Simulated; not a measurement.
# GaHO (triplet): PBE, BLYP, r2SCAN, B97M-V, PBE0, B3LYP over vertical spin and charge gaps, def2-QZVPP, part 2 of 3

Gaussian basis; def2-QZVPP, all electrons in the functionals. The steps go on from the part before.

## Step 14: r2SCAN, charge 0, quintet

The input, in.yaml:

```yaml
crystal:
  periodic: [false, false, false]
  atoms:
    - {symbol: O, position_ang: [0.000000, 0.086163, 1.502239]}
    - {symbol: Ga, position_ang: [0.000000, -0.040211, -0.330094]}
    - {symbol: H, position_ang: [0.000000, 1.413842, -1.011723]}
basis:
  gaussian: {orbitals: "def2-QZVPP.json"}
magnetization: {spin_polarized: true, initial_magnetization: 4}
hamiltonian: {xc: {name: r2SCAN}}
```

On the command line:

```console
$ dft run in.yaml --threads 2 --pin off --events-out ev --progress --plain --max-ram 23808MiB --backend cuda --devices 0, --max-vram 18GiB
```

What it wrote (excerpt; [...] marks lines left out):

```text
Functional definition: r2SCAN
  name "r2SCAN"
  cite "Furness, Kaplan, Ning, Perdew & Sun, J. Phys. Chem. Lett. 11, 8208 (2020) doi:10.1021/acs.jpclett.0c02405"
  cite "Furness, Kaplan, Ning, Perdew & Sun, J. Phys. Chem. Lett. 11, 9248 (2020) doi:10.1021/acs.jpclett.0c03077"
  parent r2scan
[...]
753 factors; their error is unknown
[...]
mean field -54434.46681041 eV, -2000.4297582756 hartree, gradient 7.1e-6 eV, S^2 6.017900; 4 other end points of the search recorded, 0 dependent functions left out
reference -54434.46683095 eV, -2000.4297590305 hartree; 22, 18 occupied and 154, 158 virtual orbitals, 753 factors
Total energy: -54434.46683095 eV, -2000.4297590305 hartree
```

Run time: 2.5 s. Hardware: 1 × H100 (card shared with other runs) with 2 threads of AMD EPYC 7R13, shared host; peak host memory 0.84 GiB.

From the report: ⟨S²⟩ of the determinant 6.018 (pure quintet: 6.00).

From charge 0, triplet: +4.803 eV.

## Step 15: r2SCAN, charge 1, doublet

in.yaml: that of step 14 with these lines changed.

```diff
@@ -8,3 +8,4 @@
   gaussian: {orbitals: "def2-QZVPP.json"}
-magnetization: {spin_polarized: true, initial_magnetization: 4}
+total_charge: 1
+magnetization: {spin_polarized: true, initial_magnetization: 1}
 hamiltonian: {xc: {name: r2SCAN}}
```

Same command.

What it wrote (excerpt; [...] marks lines left out):

```text
Functional definition: r2SCAN
  name "r2SCAN"
  cite "Furness, Kaplan, Ning, Perdew & Sun, J. Phys. Chem. Lett. 11, 8208 (2020) doi:10.1021/acs.jpclett.0c02405"
  cite "Furness, Kaplan, Ning, Perdew & Sun, J. Phys. Chem. Lett. 11, 9248 (2020) doi:10.1021/acs.jpclett.0c03077"
  parent r2scan
[...]
753 factors; their error is unknown
[...]
mean field -54430.31425706 eV, -2000.2771547548 hartree, gradient 6.7e-6 eV, S^2 0.774641; 4 other end points of the search recorded, 0 dependent functions left out
reference -54430.31426879 eV, -2000.2771551859 hartree; 20, 19 occupied and 156, 157 virtual orbitals, 753 factors
Total energy: -54430.31426879 eV, -2000.2771551859 hartree
```

Wall time 3.5 s (1 × H100 (card shared with other runs) with 2 threads of AMD EPYC 7R13, shared host); peak host memory 0.83 GiB.

From the report: ⟨S²⟩ of the determinant 0.775 (pure doublet: 0.75).

From charge 0, triplet: +8.956 eV.

## Step 16: r2SCAN, charge 1, quartet

in.yaml: that of step 15 with these lines changed.

```diff
@@ -9,3 +9,3 @@
 total_charge: 1
-magnetization: {spin_polarized: true, initial_magnetization: 1}
+magnetization: {spin_polarized: true, initial_magnetization: 3}
 hamiltonian: {xc: {name: r2SCAN}}
```

The command is unchanged.

What it wrote (excerpt; [...] marks lines left out):

```text
Functional definition: r2SCAN
  name "r2SCAN"
  cite "Furness, Kaplan, Ning, Perdew & Sun, J. Phys. Chem. Lett. 11, 8208 (2020) doi:10.1021/acs.jpclett.0c02405"
  cite "Furness, Kaplan, Ning, Perdew & Sun, J. Phys. Chem. Lett. 11, 9248 (2020) doi:10.1021/acs.jpclett.0c03077"
  parent r2scan
[...]
753 factors; their error is unknown
[...]
mean field -54428.13344891 eV, -2000.1970115336 hartree, gradient 1.1e-5 eV, S^2 3.772563; 4 other end points of the search recorded, 0 dependent functions left out
reference -54428.13346347 eV, -2000.1970120687 hartree; 21, 18 occupied and 155, 158 virtual orbitals, 753 factors
Total energy: -54428.13346347 eV, -2000.1970120687 hartree
```

Wall time 2.7 s (1 × H100 (card shared with other runs) with 2 threads of AMD EPYC 7R13, shared host); peak host memory 0.84 GiB.

From the report: ⟨S²⟩ of the determinant 3.773 (pure quartet: 3.75).

From charge 0, triplet: +11.136 eV.

## Step 17: B97M-V, charge 0, triplet

in.yaml: that of step 16 with these lines changed.

```diff
@@ -8,4 +8,3 @@
   gaussian: {orbitals: "def2-QZVPP.json"}
-total_charge: 1
-magnetization: {spin_polarized: true, initial_magnetization: 3}
-hamiltonian: {xc: {name: r2SCAN}}
+magnetization: {spin_polarized: true, initial_magnetization: 2}
+hamiltonian: {xc: {name: B97M-V}}
```

Launched as before.

What it wrote (excerpt; [...] marks lines left out):

```text
Functional definition: B97M-V
  name "B97M-V"
  cite "Mardirossian & Head-Gordon, J. Chem. Phys. 142, 074111 (2015) doi:10.1063/1.4907719"
  cite "Becke, J. Chem. Phys. 107, 8554 (1997) doi:10.1063/1.475007"
  cite "Vydrov & Van Voorhis, J. Chem. Phys. 133, 244103 (2010) doi:10.1063/1.3521275"
  # Of w^i u^j: cxij and so on, Table III.
[...]
  gx(w, u) = cx00 + cx01*u + cx02*u^2 + (cx10 + cx11*u)*w
[...]
  gos(w, u) = cos00 + cos01*u + cos03*u^3 + cos10*w + cos32*w^3*u^2
[...]
      + integral(e_c_pw_mod_opposite_spin*gos(b97_w_opposite, b97_u_opposite)) + vv10(b, c)
753 factors; their error is unknown
[...]
mean field -54429.73715175 eV, -2000.2559465257 hartree, gradient 3.9e-6 eV, S^2 2.008238; 3 other end points of the search recorded, 0 dependent functions left out
reference -54429.73721282 eV, -2000.2559487703 hartree; 21, 19 occupied and 155, 157 virtual orbitals, 753 factors
Total energy: -54429.73721282 eV, -2000.2559487703 hartree
```

Run time: 2.5 s. Hardware: 1 × H100 (card shared with other runs) with 2 threads of AMD EPYC 7R13, shared host; peak host memory 0.89 GiB.

From the report: ⟨S²⟩ of the determinant 2.008 (pure triplet: 2.00).

## Step 18: B97M-V, charge 0, singlet

in.yaml: that of step 17 with these lines changed.

```diff
@@ -8,3 +8,3 @@
   gaussian: {orbitals: "def2-QZVPP.json"}
-magnetization: {spin_polarized: true, initial_magnetization: 2}
+magnetization: {spin_polarized: true, initial_magnetization: 0}
 hamiltonian: {xc: {name: B97M-V}}
```

Launched as before.

What it wrote (excerpt; [...] marks lines left out):

```text
Functional definition: B97M-V
  name "B97M-V"
  cite "Mardirossian & Head-Gordon, J. Chem. Phys. 142, 074111 (2015) doi:10.1063/1.4907719"
  cite "Becke, J. Chem. Phys. 107, 8554 (1997) doi:10.1063/1.475007"
  cite "Vydrov & Van Voorhis, J. Chem. Phys. 133, 244103 (2010) doi:10.1063/1.3521275"
  # Of w^i u^j: cxij and so on, Table III.
[...]
  gx(w, u) = cx00 + cx01*u + cx02*u^2 + (cx10 + cx11*u)*w
[...]
  gos(w, u) = cos00 + cos01*u + cos03*u^3 + cos10*w + cos32*w^3*u^2
[...]
      + integral(e_c_pw_mod_opposite_spin*gos(b97_w_opposite, b97_u_opposite)) + vv10(b, c)
753 factors; their error is unknown
[...]
mean field -54430.35034655 eV, -2000.2784810191 hartree, gradient 1.4e-5 eV, S^2 0.369831; 6 other end points of the search recorded, 0 dependent functions left out
reference -54430.35040922 eV, -2000.2784833223 hartree; 20, 20 occupied and 156, 156 virtual orbitals, 753 factors
Total energy: -54430.35040922 eV, -2000.2784833223 hartree
```

Run time: 4.5 s. Hardware: 1 × H100 (card shared with other runs) with 2 threads of AMD EPYC 7R13, shared host; peak host memory 0.86 GiB.

From the report: ⟨S²⟩ of the determinant 0.370 (pure singlet: 0.00).

From charge 0, triplet: -0.613 eV.

## Step 19: B97M-V, charge 0, quintet

in.yaml: that of step 18 with these lines changed.

```diff
@@ -8,3 +8,3 @@
   gaussian: {orbitals: "def2-QZVPP.json"}
-magnetization: {spin_polarized: true, initial_magnetization: 0}
+magnetization: {spin_polarized: true, initial_magnetization: 4}
 hamiltonian: {xc: {name: B97M-V}}
```

The command is unchanged.

What it wrote (excerpt; [...] marks lines left out):

```text
Functional definition: B97M-V
  name "B97M-V"
  cite "Mardirossian & Head-Gordon, J. Chem. Phys. 142, 074111 (2015) doi:10.1063/1.4907719"
  cite "Becke, J. Chem. Phys. 107, 8554 (1997) doi:10.1063/1.475007"
  cite "Vydrov & Van Voorhis, J. Chem. Phys. 133, 244103 (2010) doi:10.1063/1.3521275"
  # Of w^i u^j: cxij and so on, Table III.
[...]
  gx(w, u) = cx00 + cx01*u + cx02*u^2 + (cx10 + cx11*u)*w
[...]
  gos(w, u) = cos00 + cos01*u + cos03*u^3 + cos10*w + cos32*w^3*u^2
[...]
      + integral(e_c_pw_mod_opposite_spin*gos(b97_w_opposite, b97_u_opposite)) + vv10(b, c)
753 factors; their error is unknown
[...]
mean field -54424.57223995 eV, -2000.0661395182 hartree, gradient 1.6e-5 eV, S^2 6.012184; 4 other end points of the search recorded, 0 dependent functions left out
reference -54424.57230502 eV, -2000.0661419094 hartree; 22, 18 occupied and 154, 158 virtual orbitals, 753 factors
Total energy: -54424.57230502 eV, -2000.0661419094 hartree
```

Run time: 3.2 s. Hardware: 1 × H100 (card shared with other runs) with 2 threads of AMD EPYC 7R13, shared host; peak host memory 0.89 GiB.

From the report: ⟨S²⟩ of the determinant 6.012 (pure quintet: 6.00).

From charge 0, triplet: +5.165 eV.

## Step 20: B97M-V, charge 1, doublet

in.yaml: that of step 19 with these lines changed.

```diff
@@ -8,3 +8,4 @@
   gaussian: {orbitals: "def2-QZVPP.json"}
-magnetization: {spin_polarized: true, initial_magnetization: 4}
+total_charge: 1
+magnetization: {spin_polarized: true, initial_magnetization: 1}
 hamiltonian: {xc: {name: B97M-V}}
```

The command is unchanged.

What it wrote (excerpt; [...] marks lines left out):

```text
Functional definition: B97M-V
  name "B97M-V"
  cite "Mardirossian & Head-Gordon, J. Chem. Phys. 142, 074111 (2015) doi:10.1063/1.4907719"
  cite "Becke, J. Chem. Phys. 107, 8554 (1997) doi:10.1063/1.475007"
  cite "Vydrov & Van Voorhis, J. Chem. Phys. 133, 244103 (2010) doi:10.1063/1.3521275"
  # Of w^i u^j: cxij and so on, Table III.
[...]
  gx(w, u) = cx00 + cx01*u + cx02*u^2 + (cx10 + cx11*u)*w
[...]
  gos(w, u) = cos00 + cos01*u + cos03*u^3 + cos10*w + cos32*w^3*u^2
[...]
      + integral(e_c_pw_mod_opposite_spin*gos(b97_w_opposite, b97_u_opposite)) + vv10(b, c)
753 factors; their error is unknown
[...]
mean field -54420.94864832 eV, -1999.9329749820 hartree, gradient 3.5e-6 eV, S^2 0.771480; 4 other end points of the search recorded, 0 dependent functions left out
reference -54420.94869874 eV, -1999.9329768347 hartree; 20, 19 occupied and 156, 157 virtual orbitals, 753 factors
Total energy: -54420.94869874 eV, -1999.9329768347 hartree
```

Run time: 8 s. Hardware: 1 × H100 (card shared with other runs) with 2 threads of AMD EPYC 7R13, shared host; peak host memory 0.89 GiB.

From the report: ⟨S²⟩ of the determinant 0.771 (pure doublet: 0.75).

From charge 0, triplet: +8.789 eV.

## Step 21: B97M-V, charge 1, quartet

in.yaml: that of step 20 with these lines changed.

```diff
@@ -9,3 +9,3 @@
 total_charge: 1
-magnetization: {spin_polarized: true, initial_magnetization: 1}
+magnetization: {spin_polarized: true, initial_magnetization: 3}
 hamiltonian: {xc: {name: B97M-V}}
```

Launched as before.

What it wrote (excerpt; [...] marks lines left out):

```text
Functional definition: B97M-V
  name "B97M-V"
  cite "Mardirossian & Head-Gordon, J. Chem. Phys. 142, 074111 (2015) doi:10.1063/1.4907719"
  cite "Becke, J. Chem. Phys. 107, 8554 (1997) doi:10.1063/1.475007"
  cite "Vydrov & Van Voorhis, J. Chem. Phys. 133, 244103 (2010) doi:10.1063/1.3521275"
  # Of w^i u^j: cxij and so on, Table III.
[...]
  gx(w, u) = cx00 + cx01*u + cx02*u^2 + (cx10 + cx11*u)*w
[...]
  gos(w, u) = cos00 + cos01*u + cos03*u^3 + cos10*w + cos32*w^3*u^2
[...]
      + integral(e_c_pw_mod_opposite_spin*gos(b97_w_opposite, b97_u_opposite)) + vv10(b, c)
753 factors; their error is unknown
[...]
mean field -54418.52964433 eV, -1999.8440782248 hartree, gradient 1.2e-5 eV, S^2 3.763139; 4 other end points of the search recorded, 0 dependent functions left out
reference -54418.52970457 eV, -1999.8440804387 hartree; 21, 18 occupied and 155, 158 virtual orbitals, 753 factors
Total energy: -54418.52970457 eV, -1999.8440804387 hartree
```

Run time: 3.8 s. Hardware: 1 × H100 (card shared with other runs) with 2 threads of AMD EPYC 7R13, shared host; peak host memory 0.88 GiB.

From the report: ⟨S²⟩ of the determinant 3.763 (pure quartet: 3.75).

From charge 0, triplet: +11.208 eV.

## Step 22: PBE0, charge 0, triplet

in.yaml: that of step 21 with these lines changed.

```diff
@@ -8,4 +8,4 @@
   gaussian: {orbitals: "def2-QZVPP.json"}
-total_charge: 1
-magnetization: {spin_polarized: true, initial_magnetization: 3}
-hamiltonian: {xc: {name: B97M-V}}
+magnetization: {spin_polarized: true, initial_magnetization: 2}
+hamiltonian: {xc: {name: PBE0}}
+output: {orbitals: {seedname: orbitals}}
```

Same command.

What it wrote (excerpt; [...] marks lines left out):

```text
Functional definition: PBE0
  name "PBE0"
  cite "Adamo & Barone, J. Chem. Phys. 110, 6158 (1999) doi:10.1063/1.478522"
  cite "Perdew, Burke & Ernzerhof, Phys. Rev. Lett. 77, 3865 (1996) doi:10.1103/PhysRevLett.77.3865"
  parent pbe
[...]
820 factors; their error is unknown
[...]
mean field -54431.37499934 eV, -2000.3161363146 hartree, gradient 6.8e-6 eV, S^2 2.008354; 3 other end points of the search recorded, 0 dependent functions left out
reference -54431.37503167 eV, -2000.3161375028 hartree; 21, 19 occupied and 155, 157 virtual orbitals, 820 factors
Total energy: -54431.37503167 eV, -2000.3161375028 hartree
```

It took 2.3 s on 1 × H100 (card shared with other runs) with 2 threads of AMD EPYC 7R13, shared host; peak host memory 0.83 GiB.

From the report: ⟨S²⟩ of the determinant 2.008 (pure triplet: 2.00).

## Step 23: PBE0, charge 0, singlet

in.yaml: that of step 22 with these lines changed.

```diff
@@ -8,3 +8,3 @@
   gaussian: {orbitals: "def2-QZVPP.json"}
-magnetization: {spin_polarized: true, initial_magnetization: 2}
+magnetization: {spin_polarized: true, initial_magnetization: 0}
 hamiltonian: {xc: {name: PBE0}}
```

Same command.

What it wrote (excerpt; [...] marks lines left out):

```text
Functional definition: PBE0
  name "PBE0"
  cite "Adamo & Barone, J. Chem. Phys. 110, 6158 (1999) doi:10.1063/1.478522"
  cite "Perdew, Burke & Ernzerhof, Phys. Rev. Lett. 77, 3865 (1996) doi:10.1103/PhysRevLett.77.3865"
  parent pbe
[...]
820 factors; their error is unknown
[...]
mean field -54431.87114044 eV, -2000.3343691638 hartree, gradient 2.1e-5 eV, S^2 0.579206; 6 other end points of the search recorded, 0 dependent functions left out
reference -54431.87117364 eV, -2000.3343703838 hartree; 20, 20 occupied and 156, 156 virtual orbitals, 820 factors
Total energy: -54431.87117364 eV, -2000.3343703838 hartree
```

Wall time 3.1 s (1 × H100 (card shared with other runs) with 2 threads of AMD EPYC 7R13, shared host); peak host memory 0.83 GiB.

From the report: ⟨S²⟩ of the determinant 0.579 (pure singlet: 0.00). The determinant is far from a pure spin state, so its energy mixes those of several spin states (harmless only where they are near-degenerate, as at dissociation).

From charge 0, triplet: -0.496 eV.

## Step 24: PBE0, charge 0, quintet

in.yaml: that of step 23 with these lines changed.

```diff
@@ -8,3 +8,3 @@
   gaussian: {orbitals: "def2-QZVPP.json"}
-magnetization: {spin_polarized: true, initial_magnetization: 0}
+magnetization: {spin_polarized: true, initial_magnetization: 4}
 hamiltonian: {xc: {name: PBE0}}
```

Launched as before.

What it wrote (excerpt; [...] marks lines left out):

```text
Functional definition: PBE0
  name "PBE0"
  cite "Adamo & Barone, J. Chem. Phys. 110, 6158 (1999) doi:10.1063/1.478522"
  cite "Perdew, Burke & Ernzerhof, Phys. Rev. Lett. 77, 3865 (1996) doi:10.1103/PhysRevLett.77.3865"
  parent pbe
[...]
820 factors; their error is unknown
[...]
mean field -54426.43185868 eV, -2000.1344792460 hartree, gradient 1.4e-5 eV, S^2 6.017541; 3 other end points of the search recorded, 0 dependent functions left out
reference -54426.43189338 eV, -2000.1344805211 hartree; 22, 18 occupied and 154, 158 virtual orbitals, 820 factors
Total energy: -54426.43189338 eV, -2000.1344805211 hartree
```

It took 2 s on 1 × H100 (card shared with other runs) with 2 threads of AMD EPYC 7R13, shared host; peak host memory 0.83 GiB.

From the report: ⟨S²⟩ of the determinant 6.018 (pure quintet: 6.00).

From charge 0, triplet: +4.943 eV.

## Step 25: PBE0, charge 1, doublet

in.yaml: that of step 24 with these lines changed.

```diff
@@ -8,3 +8,4 @@
   gaussian: {orbitals: "def2-QZVPP.json"}
-magnetization: {spin_polarized: true, initial_magnetization: 4}
+total_charge: 1
+magnetization: {spin_polarized: true, initial_magnetization: 1}
 hamiltonian: {xc: {name: PBE0}}
```

Launched as before.

What it wrote (excerpt; [...] marks lines left out):

```text
Functional definition: PBE0
  name "PBE0"
  cite "Adamo & Barone, J. Chem. Phys. 110, 6158 (1999) doi:10.1063/1.478522"
  cite "Perdew, Burke & Ernzerhof, Phys. Rev. Lett. 77, 3865 (1996) doi:10.1103/PhysRevLett.77.3865"
  parent pbe
[...]
820 factors; their error is unknown
[...]
mean field -54422.51685689 eV, -1999.9906055839 hartree, gradient 8.0e-6 eV, S^2 0.769926; 3 other end points of the search recorded, 0 dependent functions left out
reference -54422.51688240 eV, -1999.9906065212 hartree; 20, 19 occupied and 156, 157 virtual orbitals, 820 factors
Total energy: -54422.51688240 eV, -1999.9906065212 hartree
```

It took 2.3 s on 1 × H100 (card shared with other runs) with 2 threads of AMD EPYC 7R13, shared host; peak host memory 0.83 GiB.

From the report: ⟨S²⟩ of the determinant 0.770 (pure doublet: 0.75).

From charge 0, triplet: +8.858 eV.

(Continued in part 3 of 3.)
